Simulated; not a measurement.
Here is a calculation.

The input input.yaml:

```yaml
crystal:
  lattice:
    - [3.145, 0.0, 0.0]
    - [0.0, 3.145, 0.0]
    - [0.0, 0.0, 3.145]
  atoms:
    - { symbol: Co, position: [0.0, 0.0, 0.0], spin: 2.0 }
    - { symbol: Sc, position: [0.5, 0.5, 0.5] }
hamiltonian:
  xc: r2scan
  pseudopotentials: { kind: paw }
magnetization:
  spin_polarized: true
kpoints:
  mp_grid: { grid: [8, 8, 8] }
scf:
  occupations: { method: fermi_dirac, width: 0.05 }
output:
  forces: true
  stress: true
  eigenvalues: true
relax:
  f_tol: 0.01
  max_steps: 40
  cell: { stress_tol: 0.05, p_target: 20.0 }
```

Potentials or basis: built-in PAW.

Run with:

```sh
$ dft run input.yaml --threads 2 --pin off --max-ram 5632MiB --backend cpu --events-out ev --progress --plain --runs-dir out
```

(1) What does it give for the absolute moment?

(2) What does it give for the relaxed cell?

Answers

(1) 1.36 μB per cell.

(2) a = 2.989 Å, b = 2.989 Å, c = 2.989 Å, α = 90.00°, β = 90.00°, γ = 90.00°.

Caveat: the magnetic or orbital state may not be the lowest.

Time and hardware: the r2SCAN cell relaxation behind this (2 atoms in its input) took 33 s (wall time) on 2 threads of Arm Neoverse V1, with a peak memory of 0.42 GiB. The host was shared, and the program was a development build.
